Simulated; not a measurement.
# HfO2: interstitial N, part 2 of 3

Aim: put interstitial N into a supercell of HfO2 (P2_1/c host), relax it, and see where its spin, its levels and any extra charge sit.

DFT PBE, scalar-relativistic, plane waves, PAW.

### Step 4. The neutral defect

File input.yaml:

```yaml
crystal:
  lattice:
    - [4.259337, -5.1857, 5.213867]
    - [-4.259337, -5.1857, -5.213867]
    - [5.976663, 5.1857, -5.213867]
  atoms:
    - { symbol: Hf, position: [0.1118831049, 0.8700783528, 0.0240781122] }
    - { symbol: Hf, position: [0.117977196, 0.375573511, 0.5313837092] }
    - { symbol: Hf, position: [0.6183139521, 0.3781875991, 0.0338739435] }
    - { symbol: Hf, position: [0.6140944529, 0.8699064862, 0.527730616] }
    - { symbol: Hf, position: [0.5856272316, 0.5913471528, 0.7159445359] }
    - { symbol: Hf, position: [0.587694453, 0.0837647158, 0.2144970666] }
    - { symbol: Hf, position: [0.0891238825, 0.0826886916, 0.7108312232] }
    - { symbol: Hf, position: [0.0909125708, 0.5805581988, 0.2131295121] }
    - { symbol: Hf, position: [0.368068594, 0.1083297657, 0.4475097677] }
    - { symbol: Hf, position: [0.3826467349, 0.6277712807, 0.9655276281] }
    - { symbol: Hf, position: [0.8850011776, 0.6255379847, 0.4663827437] }
    - { symbol: Hf, position: [0.8821203907, 0.1258478122, 0.9634275976] }
    - { symbol: Hf, position: [0.9127976593, 0.4153986219, 0.7800791115] }
    - { symbol: Hf, position: [0.9042818506, 0.9149141792, 0.2798894508] }
    - { symbol: Hf, position: [0.4084084128, 0.9196300562, 0.7811672605] }
    - { symbol: Hf, position: [0.4101853275, 0.4130160941, 0.283171283] }
    - { symbol: O, position: [0.3413519701, 0.8799266883, 0.9768447155] }
    - { symbol: O, position: [0.350159516, 0.3794966145, 0.4848821288] }
    - { symbol: O, position: [0.8482176952, 0.3819802608, 0.9852580168] }
    - { symbol: O, position: [0.8417857157, 0.8792117608, 0.4789241957] }
    - { symbol: O, position: [0.140239324, 0.856458442, 0.2583928575] }
    - { symbol: O, position: [0.1490290401, 0.3599925796, 0.7652326644] }
    - { symbol: O, position: [0.6468912647, 0.361780931, 0.2641886885] }
    - { symbol: O, position: [0.6466028735, 0.8631320916, 0.7656627934] }
    - { symbol: O, position: [0.1510975451, 0.117611363, 0.5093488783] }
    - { symbol: O, position: [0.155441227, 0.6196781843, 0.0144141097] }
    - { symbol: O, position: [0.6583098448, 0.6202684569, 0.5180499543] }
    - { symbol: O, position: [0.6545167951, 0.1207505986, 0.0148293826] }
    - { symbol: O, position: [0.3408416681, 0.1308413123, 0.2185759216], spin: 0.2 }
    - { symbol: O, position: [0.3545673173, 0.6409575449, 0.7308578938] }
    - { symbol: O, position: [0.8530057588, 0.6394362738, 0.2328111231] }
    - { symbol: O, position: [0.8490046461, 0.1373863242, 0.7282579034] }
    - { symbol: O, position: [0.8602437134, 0.6528715126, 0.8540430875] }
    - { symbol: O, position: [0.863253721, 0.1625237482, 0.3686465493] }
    - { symbol: O, position: [0.3673921627, 0.1639072558, 0.8610586179] }
    - { symbol: O, position: [0.3642571995, 0.6519589221, 0.3673588923] }
    - { symbol: O, position: [0.5501168576, 0.5126355563, 0.8902456518] }
    - { symbol: O, position: [0.5215855647, -0.0308464601, 0.3589540297], spin: 0.06 }
    - { symbol: O, position: [0.0391009203, -0.0039262321, 0.8750096829] }
    - { symbol: O, position: [0.0401271005, 0.4945640292, 0.3774097491] }
    - { symbol: O, position: [0.6111673591, 0.3197477251, 0.6778022094], spin: 0.13 }
    - { symbol: O, position: [0.6324222941, 0.8429583412, 0.1287744497] }
    - { symbol: O, position: [0.1340990216, 0.8430283866, 0.6266527732] }
    - { symbol: O, position: [0.1342977563, 0.3360005938, 0.1298189425] }
    - { symbol: O, position: [0.9852264669, 0.5229957251, 0.6306893882] }
    - { symbol: O, position: [0.9517483203, 0.9963562301, 0.1106739409] }
    - { symbol: O, position: [0.4463033682, 0.9861702132, 0.6024273039] }
    - { symbol: O, position: [0.4560820004, 0.5024284877, 0.1172332286] }
    - { symbol: "N", position: [0.654769687, 0.3062969262, 0.5458887965], spin: 0.34 }
magnetization:
  spin_polarized: true
basis:
  ecutwfc: 420
  fft_grid_basis: typed
kpoints:
  mp_grid: { grid: [2, 2, 2] }
hamiltonian:
  xc: pbe
  pseudopotentials: { kind: paw }
scf:
  occupations: { method: gaussian, width: 0.05 }
output:
  forces: true
  stress: false
  eigenvalues: true
  bader: true
  write_density: true
  volumetric_format: npy
  populations: true
```

Command:

```bash
> dft run input.yaml --threads 4 --pin off --max-ram 10240MiB --backend cpu --events-out ev --progress --plain --runs-dir out
```

What it wrote:

```text
Warning: RAYON_NUM_THREADS=4 ignored (pool sized by the plan → 4); use --threads N
[... 10 set-up lines as earlier in the session ...]
Crystal: 49 atoms, lattice volume = 553.513 Å³
Basis set: ecut = 420 eV, 10821 PW (Γ), exchange–correlation on 120×120×128 points (8 copies of the dense FFT grid, shifted against one another)
Bands: 369, of which v1, the nominal top of the filled ones, is band 307 counted from 1 (306 counted from 0)
[... 2 set-up lines as earlier in the session ...]
Magnetic group: BNS 1.1 (UNI 1), of the structure as read, at distance tolerance 8.2e-5 Å
k-points: 8
[... 7 set-up lines as earlier in the session ...]
Initial density: superposition of atomic densities (chi_scale 0.1, normalization cell, long waves kept (reshape's long-wave potential 0.08 eV rms))
Starting moments: Σ|m| = 0.73 μB on 4 of 49 sites
[... 2 set-up lines as earlier in the session ...]
SCF iter   1: F=—  HF=-270172.265142 eV  |F-HF|=—  |Δ(HF+E_count)|=         —  Δρ=4.61e-2 (↑4.58e-2 ↓4.61e-2)  dr2=4.56e1  dr2_m=1.45e-1  M=1.000 μB ∫|m|=1.025 μB  β_m=0.30  ethr=3.10e-3  ⟨swp⟩=5.0  Hψ=18037  notcnv=0  defer=432
Mixer restart at iter 1: flushing history
preconditioner: auto → Resta (q_TF=auto, 2.775 Å⁻¹)  ε∞=5.1  [insulator: Δε(μ)=0.238 eV  Ē_g=18.841 eV  σ=0.050 eV  W_gap=1.00  n_scr=206 (ndim 8)  ℏωp=38.0 eV  f_vac=0.004  D(μ)=0.02/eV (n_scr^D=0)  ε∞_Penn≈5.1]
spin=Collinear: Resta preconditioning applied to the charge; magnetization (m = ρ↑ − ρ↓) channel mixes plain (no charge-response kernel on spin).
SCF iter   2: F=—  HF=-270164.100562 eV  |F-HF|=—  |Δ(HF+E_count)|=    8.16e0  Δρ=2.90e-2 (↑2.86e-2 ↓2.90e-2)  dr2=1.72e1  dr2_m=1.56e-1  M=1.000 μB ∫|m|=1.042 μB  β_m=0.48  ethr=3.10e-3  ⟨swp⟩=2.4  Hψ=10800  notcnv=0  defer=886
SCF iter   3: F=—  HF=-270164.555287 eV  |F-HF|=—  |Δ(HF+E_count)|=   4.55e-1  Δρ=1.26e-2 (↑1.26e-2 ↓1.24e-2)  dr2=3.27e0  dr2_m=3.90e-2  M=1.000 μB ∫|m|=1.079 μB  β_m=0.58  ethr=2.81e-3  ⟨swp⟩=2.1  Hψ=9095  notcnv=0  defer=890
SCF iter   4: F=—  HF=-270165.741518 eV  |F-HF|=—  |Δ(HF+E_count)|=    1.19e0  Δρ=4.51e-3 (↑4.41e-3 ↓4.51e-3)  dr2=3.91e-1  dr2_m=3.32e-3  M=1.000 μB ∫|m|=1.080 μB  β_m=0.64  ethr=5.34e-4  ⟨swp⟩=2.7  Hψ=11849  notcnv=0  defer=888
SCF iter   5: F=—  HF=-270165.796279 eV  |F-HF|=—  |Δ(HF+E_count)|=   5.48e-2  Δρ=1.94e-3 (↑1.83e-3 ↓1.94e-3)  dr2=8.22e-2  dr2_m=7.00e-4  M=1.000 μB ∫|m|=1.083 μB  β_m=0.81  ethr=6.37e-5  ⟨swp⟩=2.0  Hψ=9384  notcnv=0  defer=888
SCF iter   6: F=—  HF=-270165.826866 eV  |F-HF|=—  |Δ(HF+E_count)|=   3.06e-2  Δρ=6.58e-4 (↑6.58e-4 ↓6.56e-4)  dr2=7.90e-3  dr2_m=1.32e-5  M=1.000 μB ∫|m|=1.086 μB  β_m=0.75  ethr=1.34e-5  ⟨swp⟩=2.0  Hψ=10132  notcnv=0  defer=888
SCF iter   7: F=—  HF=-270165.827154 eV  |F-HF|=—  |Δ(HF+E_count)|=   2.88e-4  Δρ=3.31e-4 (↑3.31e-4 ↓3.31e-4)  dr2=2.50e-3  dr2_m=6.96e-6  M=1.000 μB ∫|m|=1.085 μB  β_m=0.88  ethr=1.29e-6  ⟨swp⟩=2.0  Hψ=10792  notcnv=0  defer=888
SCF iter   8: F=—  HF=-270165.829813 eV  |F-HF|=—  |Δ(HF+E_count)|=   2.66e-3  Δρ=1.31e-4 (↑1.31e-4 ↓1.30e-4)  dr2=3.14e-4  dr2_m=6.15e-6  M=1.000 μB ∫|m|=1.085 μB  β_m=0.85  ethr=4.08e-7  ⟨swp⟩=2.0  Hψ=10808  notcnv=0  defer=888
SCF iter   9: F=—  HF=-270165.829973 eV  |F-HF|=—  |Δ(HF+E_count)|=   1.60e-4  Δρ=6.04e-5 (↑5.99e-5 ↓6.04e-5)  dr2=7.25e-5  dr2_m=1.16e-6  M=1.000 μB ∫|m|=1.085 μB  β_m=0.75  ethr=5.13e-8  ⟨swp⟩=2.9  Hψ=10856  notcnv=0  defer=888
SCF iter  10: F=—  HF=-270165.829956 eV  |F-HF|=—  |Δ(HF+E_count)|=   1.69e-5  Δρ=2.45e-5 (↑2.45e-5 ↓2.42e-5)  dr2=1.14e-5  dr2_m=2.89e-7  M=1.000 μB ∫|m|=1.085 μB  β_m=0.84  ethr=1.18e-8  ⟨swp⟩=2.0  Hψ=10776  notcnv=0  defer=888
SCF iter  11: F=—  HF=-270165.829966 eV  |F-HF|=—  |Δ(HF+E_count)|=   1.02e-5  Δρ=1.28e-5 (↑1.26e-5 ↓1.28e-5)  dr2=3.22e-6  dr2_m=2.19e-8  M=1.000 μB ∫|m|=1.085 μB  β_m=0.83  ethr=1.87e-9  ⟨swp⟩=2.0  Hψ=10808  notcnv=0  defer=888
SCF iter  12: F=—  HF=-270165.829968 eV  |F-HF|=—  |Δ(HF+E_count)|=   1.54e-6  Δρ=5.97e-6 (↑5.95e-6 ↓5.97e-6)  dr2=6.85e-7  dr2_m=1.32e-9  M=1.000 μB ∫|m|=1.085 μB  β_m=0.75  ethr=5.25e-10  ⟨swp⟩=2.0  Hψ=10776  notcnv=0  defer=888
SCF iter  13: F=—  HF=-270165.829968 eV  |F-HF|=—  |Δ(HF+E_count)|=   5.27e-8  Δρ=2.22e-6 (↑1.85e-6 ↓2.22e-6)  dr2=7.51e-8  dr2_m=1.99e-9  M=1.000 μB ∫|m|=1.085 μB  β_m=0.83  ethr=1.63e-11  ⟨swp⟩=10.0  Hψ=30306  notcnv=0
SCF iter  14: F=-270165.829968 eV  HF=-270165.829968 eV  |F-HF|=1.53e-8  |Δ(HF+E_count)|=   4.04e-8  Δρ=1.09e-6 (↑1.08e-6 ↓1.09e-6)  dr2=2.43e-8  dr2_m=1.66e-10  M=1.000 μB ∫|m|=1.085 μB  ethr=1.22e-11  ⟨swp⟩=4.0  Hψ=17456  notcnv=0
SCF 1 converged in 14 iterations: F = -270165.829968 eV  dr2 = 2.43e-8
SCF converged after 14 iterations
Magnetization: 1.0000 μB (307.0000 up, 306.0000 down)
Absolute magnetization: 1.0886 μB (∫|ρ↑−ρ↓|, with the PAW one-centre terms)
Spin contamination: 0.0035 ħ² per cell (⟨S²⟩ above its minimum at these occupations)
Per-site moments (μB) at R_I (Å): [(-3.378170188872331e-5, 0.8440381887569852), (0.0001848926072838425, 0.8420043333915291), (0.0001865826903174646, 0.8470415579494843), (0.0015890282384947586, 0.8428651581552826), (0.0025189353019638423, 0.8462060780631391), (-0.0004078260463384698, 0.8476750489377654), (-1.1790826032588646e-5, 0.8422406285998374), (0.00010715831505954041, 0.8424744573640685), (-0.002113383323825639, 0.8539705859745144), (0.0002719450625150662, 0.8412470025131429), (-0.00022455657001206676, 0.8420290178786318), (0.0002219154918570469, 0.84059227586154), (-0.0012317874546526465, 0.861314677333072), (0.00010150437340619391, 0.8395135526191185), (0.00022944466440157364, 0.843919113604101), (1.1676687660301158e-5, 0.8487271680574116), (0.00045620115220178665, 0.8818738944362366), (0.002801789835346816, 0.8868779156274326), (0.0009347888140325617, 0.8793591831323039), (0.0014147419392977068, 0.8794076422841556), (-0.000346682185560596, 0.8810912144320414), (0.0004842344413149107, 0.8769914100359626), (0.0012189100988294998, 0.8833951642420322), (0.0021022301086609393, 0.861364624882463), (0.0006320445952944381, 0.8811214770626841), (0.0004419353843963213, 0.8784669548056423), (0.027127670505507767, 0.884038896326322), (0.00015458789378549164, 0.8866658258794179), (-0.0005828588202736319, 0.8824965920316282), (0.00036766555809273683, 0.8877022731762367), (8.776508719839611e-5, 0.8806368465766694), (0.003815216915883081, 0.8797606788901108), (0.0031073511405925844, 0.8464674960030796), (0.0029263621759625627, 0.8476750489377654), (0.00015654109427993965, 0.8470415579494843), (0.0037004211703445793, 0.8441245942895215), (0.0073206292844755, 0.8462060780631391), (0.05908450671690468, 0.8428651581552826), (0.0005272556391043199, 0.8422406285998374), (0.00030070831608330613, 0.8420043333915291), (0.13025742512159175, 0.5796279138275372), (0.0013671509445723976, 0.8395135526191185), (1.4229064421271817e-5, 0.8420290178786318), (9.484475976791041e-5, 0.84059227586154), (0.006534179200000965, 0.8446964438424042), (0.00032424332161744865, 0.8466988041154959), (0.008386929804887781, 0.843919113604101), (0.0004343335226206006, 0.8487271680574116), (0.3441492966001666, 0.5796279138275372)]
Free energy (F): -270165.829968 eV
Harris-Foulkes:  -270165.829968 eV  (|F-HF|=1.53e-8)
Internal energy: -270165.829968 eV  (E = F + TS)
E sigma→0 (E₀):  -270165.829968 eV
Fermi energy:    15.801147 eV
--- Per-component energies (eV) ---
  E_band       = 179.187627
  E_kinetic    = 12499.056671
  E_local      = -97695.866383  (includes V_loc(G=0)·N_el)
  E_nonlocal   = -18301.696888
  E_hartree    = 44702.605844
  E_xc         = -7228.599295
  E_vxc        = -7358.491037  (∫ρ·V_xc dr)
  E_paw        = -116025.300278  (= ΣΔE_a)
  E_vpaw       = 21630.901022  (= ΣTr[D̂ρ^β])
  E_aug_tail   = 0.079460  (compensation charges beyond the density's cutoff)
  E_ewald      = -88116.109098
  E_smearing   = -0.000000  (= −TS)
  E_closure    = 0.000000  (closes the sum)
  Σ components = -270165.829968   (vs F -270165.829968, Δ=0.00e0)
--- Forces (eV/Å), atoms counted from 1 ---
  atom   1  Hf    -0.00244490    -0.00402485    -0.00093122
  atom   2  Hf    -0.00026199    -0.00113434    -0.00244359
  atom   3  Hf     0.00647783    -0.00304682     0.00975155
  atom   4  Hf     0.00695734     0.00425709    -0.00429395
  atom   5  Hf    -0.01107590    -0.00640194    -0.00934883
  atom   6  Hf     0.00525054    -0.00350661     0.00666574
  atom   7  Hf    -0.00622293     0.00386460    -0.00036931
  atom   8  Hf     0.00561289    -0.00073323    -0.00631038
  atom   9  Hf     0.00086010     0.00133133    -0.00016697
  atom  10  Hf    -0.00940845    -0.00102079    -0.00146616
  atom  11  Hf     0.00881778    -0.00679022     0.01112246
  atom  12  Hf    -0.00503395     0.00595408    -0.00773221
  atom  13  Hf     0.00286435    -0.00540100     0.00643294
  atom  14  Hf    -0.00422440    -0.00707802    -0.00847419
  atom  15  Hf     0.00574585     0.00822258     0.01544962
  atom  16  Hf     0.00027342    -0.00108586    -0.00356959
  atom  17  O      0.00356035     0.00007516    -0.00461677
  atom  18  O     -0.00137669    -0.00220163     0.00111800
  atom  19  O      0.00291691     0.00555251     0.00094028
  atom  20  O     -0.00188467     0.00027592     0.00237927
  atom  21  O      0.00124462    -0.00308082     0.00180509
  atom  22  O     -0.00274362    -0.00155832    -0.00356590
  atom  23  O      0.00099155     0.00469579    -0.00389865
  atom  24  O      0.00140872     0.00282216    -0.00011786
  atom  25  O      0.00088884     0.00577927     0.00494517
  atom  26  O     -0.00044522     0.00017093     0.00231151
  atom  27  O      0.00192245     0.00279674    -0.00388672
  atom  28  O     -0.00131766    -0.00268359    -0.00094575
  atom  29  O     -0.00014944     0.00560677     0.00194833
  atom  30  O      0.00402850    -0.00279480     0.00096641
  atom  31  O     -0.00031019     0.00124911     0.00123567
  atom  32  O     -0.00170491    -0.00222238     0.00463234
  atom  33  O     -0.00081732    -0.00246032    -0.00415608
  atom  34  O     -0.00435501     0.00235174    -0.00215259
  atom  35  O      0.00327153    -0.00198593    -0.00260392
  atom  36  O     -0.00107371    -0.00006017     0.00255585
  atom  37  O      0.00451690     0.00082209     0.00294818
  atom  38  O     -0.00526464    -0.00270426    -0.00665406
  atom  39  O      0.00199438     0.00056499    -0.00063194
  atom  40  O     -0.00214534    -0.00102624     0.00033083
  atom  41  O     -0.00480014     0.00251529    -0.01029115
  atom  42  O      0.00148937    -0.00099846     0.00110168
  atom  43  O     -0.00020263     0.00077102     0.00109371
  atom  44  O      0.00057104    -0.00050268    -0.00122944
  atom  45  O     -0.00307164    -0.00311514    -0.00060574
  atom  46  O      0.00566381     0.00598691     0.00365617
  atom  47  O     -0.00199756    -0.00341028    -0.00072859
  atom  48  O     -0.00000207     0.00162911    -0.00218889
  atom  49  N     -0.00499099     0.00376684     0.00998267
  max |Σ_I F_I| component: 3.33e-5 eV/Å
--- Band table (eV; the first three rows and the last of 16) ---
[... 4 lines left out ...]
--- Löwdin populations: 49 sites ---
  site symbol       q [e]    m [muB]
     0     Hf     24.5751     0.0001
     1     Hf     24.5832    -0.0001
     2     Hf     24.5749     0.0009
     3     Hf     24.5851     0.0036
     4     Hf     24.5868     0.0054
     5     Hf     24.5842    -0.0035
     6     Hf     24.5815    -0.0002
     7     Hf     24.5722     0.0002
     8     Hf     24.6481    -0.0109
     9     Hf     24.5759     0.0008
    10     Hf     24.5713    -0.0012
    11     Hf     24.5820     0.0004
    12     Hf     24.6455    -0.0037
    13     Hf     24.5767     0.0001
    14     Hf     24.5748     0.0005
    15     Hf     24.5879     0.0002
    16      O      6.6827     0.0005
    17      O      6.6856     0.0030
    18      O      6.6774     0.0009
    19      O      6.6820     0.0015
    20      O      6.6651    -0.0006
    21      O      6.6777     0.0006
    22      O      6.6781     0.0012
    23      O      6.6698     0.0028
    24      O      6.6794     0.0007
    25      O      6.6805     0.0003
    26      O      6.6792     0.0270
    27      O      6.6847     0.0001
    28      O      6.6749    -0.0003
    29      O      6.6714     0.0004
    30      O      6.6833     0.0001
    31      O      6.6868     0.0039
    32      O      6.6505     0.0041
    33      O      6.6493     0.0030
    34      O      6.6462     0.0001
    35      O      6.6390     0.0040
    36      O      6.6350     0.0077
    37      O      6.6300     0.0642
    38      O      6.6425     0.0006
    39      O      6.6400     0.0003
    40      O      6.3055     0.1844
    41      O      6.6311     0.0014
    42      O      6.6359     0.0000
    43      O      6.6425     0.0001
    44      O      6.6363     0.0070
    45      O      6.6501     0.0004
    46      O      6.6410     0.0082
    47      O      6.6484     0.0004
    48      N      5.2833     0.6774
  spilling = 0.002495 (of n_electrons = 613.000000)
--- Bader charges: 49 sites ---
  site symbol  charge [e]  shift [e]    m [muB]
     0     Hf      2.6433     0.0054     0.0000
     1     Hf      2.6308     0.0054     0.0003
     2     Hf      2.6415     0.0053     0.0005
     3     Hf      2.6357     0.0055     0.0035
     4     Hf      2.6313     0.0056     0.0067
     5     Hf      2.6447     0.0052    -0.0011
     6     Hf      2.6381     0.0055     0.0000
     7     Hf      2.6427     0.0055     0.0002
     8     Hf      2.5953     0.0053    -0.0043
     9     Hf      2.6424     0.0055     0.0006
    10     Hf      2.6389     0.0053    -0.0005
    11     Hf      2.6369     0.0054     0.0004
    12     Hf      2.6005     0.0052    -0.0005
    13     Hf      2.6394     0.0055     0.0002
    14     Hf      2.6403     0.0054     0.0005
    15     Hf      2.6393     0.0054     0.0004
    16      O     -1.3407     0.0021     0.0006
    17      O     -1.3408     0.0020     0.0037
    18      O     -1.3352     0.0022     0.0011
    19      O     -1.3425     0.0022     0.0016
    20      O     -1.3374     0.0024    -0.0004
    21      O     -1.3422     0.0022     0.0005
    22      O     -1.3390     0.0022     0.0016
    23      O     -1.3382     0.0023     0.0024
    24      O     -1.3423     0.0021     0.0005
    25      O     -1.3454     0.0022     0.0006
    26      O     -1.3345     0.0020     0.0315
    27      O     -1.3416     0.0020     0.0002
    28      O     -1.3408     0.0022    -0.0011
    29      O     -1.3365     0.0022     0.0004
    30      O     -1.3413     0.0021     0.0001
    31      O     -1.3419     0.0020     0.0051
    32      O     -1.2970     0.0033     0.0042
    33      O     -1.2953     0.0031     0.0034
    34      O     -1.2963     0.0033     0.0003
    35      O     -1.2908     0.0034     0.0043
    36      O     -1.2775     0.0034     0.0085
    37      O     -1.2659     0.0031     0.0657
    38      O     -1.2951     0.0033     0.0006
    39      O     -1.2932     0.0033     0.0003
    40      O     -0.8028     0.0117     0.1915
    41      O     -1.2876     0.0036     0.0017
    42      O     -1.2907     0.0034     0.0000
    43      O     -1.2929     0.0033     0.0001
    44      O     -1.2807     0.0033     0.0076
    45      O     -1.2990     0.0032     0.0004
    46      O     -1.2842     0.0033     0.0093
    47      O     -1.2957     0.0032     0.0005
    48      N     -0.5558     0.0091     0.6461
  estimated error of the sums over rays = 5.5e-4 e
```

It took 2.4 min on 4 threads of Intel Xeon 6975P-C (Granite Rapids), shared host; peak memory 5.2 GiB.

Spin density, up less down.

Spin density, up less down in a lattice plane of the grid's cell (edges 8.50 and 9.48 Å, at 0.586 of the third edge), which holds Hf.

Values in 10⁻³ e/Å³, 12 rows by 10 columns:
```
  0.04   0  -0.01   0.17   0.57   2.35   0.93  -0.10   0.02  -0.01
  0.05  -0.10   0.14   0.51  -0.17   2.06   0.84  -0.44   0.14  -0.01
  0.05  -0.61   3.94   5.22  22.38   6.08   2.11   1.25   2.34   0.05
 -0.12  -0.48  33.93 190.05  55.35  -1.89   0.73   0.33   0.35   0.08
  0.10  -0.94   2.36   3.30  18.52   1.91  -0.06   0.18  -0.32   0.30
  0.77   0.25 137.32 105.69  34.55   0.98   2.83   3.80   0.02   1.18
 49.04  -0.44   9.95   5.19   2.67   0.29   0.32   1.17   0.41  -0.26
  6.14  -1.27  -0.19  -0.16  -0.10  -0.07   0.02   0.10   0.47   1.91
 -0.48  -0.09  -0.21   0.42   0.21   0.04  -0.04   0   0.14  -0.01
 -0.04  -0.18   0.07   0.27   0   0.03   0.01  -0.01   0.16   0.41
 -0.14   0   0.04  -0.02   0.08   0.01   0.08   0.02   0.16   0.05
  0.01   0.09   0.04   0.19   0.07   0.27   1.73   0.13  -0.01  -0.01
```
Columns run along the first of these edges and rows up along the second, over one cell in 10 and 12 even steps from the bottom left corner. Atoms in the plane (fractional): Hf at (0.59, 0.72), Hf at (0.08, 0.21).

What does the spin density show?

The supercell carries 1.0 μB. The unpaired spin is localised: about 95 % lies on the atoms within 3.2 Å of the site, which are 25 % of all atoms; mostly on one N atom 1.0 Å from the site (65 %), one O atom 2.3 Å from the site (20 %) and one O atom 2.1 Å from the site (under 10 %).

Density of the defect cell less that of the perfect one in a lattice plane of the grid's cell (edges 8.50 and 9.48 Å, at 0.586 of the third edge), which holds Hf.

Values in e/Å³, 12 rows by 10 columns:
```
-0.01  0.04  0.00 -0.02  0.00  0.09  0.23  0.01  0.00  0.00
 0.01  0.00  0.00  0.01 -0.02 -0.12  0.04  0.05  0.00  0.00
-0.01 -0.03  0.02  0.43  0.25 -0.47  1.57  0.54 -0.10  0.10
-0.06 -0.04  0.23  4.79 -0.31 -1.46  1.14  0.06 -0.01  0.00
-0.04 -0.01  0.04 -2.19 -0.33 -0.03  0.00  0.00  0.03 -1.10
-0.14 -0.21  0.57  1.82  0.09 -0.01 -0.27 -0.01  2.08  0.22
-1.88 -0.83  0.18  0.17  0.01 -0.02 -0.06  0.00  0.31  0.15
-0.08 -0.12  0.01 -0.01 -0.01  0.00  0.00  0.00  0.01  0.20
-0.08  0.34  0.06 -0.10  0.05  0.00  0.02  0.01 -0.01  0.00
-0.20  0.35  0.01  0.03  0.01  0.00  0.05 -0.01 -0.64 -0.14
 0.00 -0.01  0.00 -0.08  0.06  0.02  0.01 -0.03  0.22  0.14
-0.02  0.00  0.02 -0.60  0.60  0.03  0.05  0.02  0.08  0.01
```
Columns run along the first of these edges and rows up along the second, over one cell in 10 and 12 even steps from the bottom left corner. Atoms in the plane (fractional): Hf at (0.59, 0.72), Hf at (0.08, 0.21).

[end of part 2 of 3]
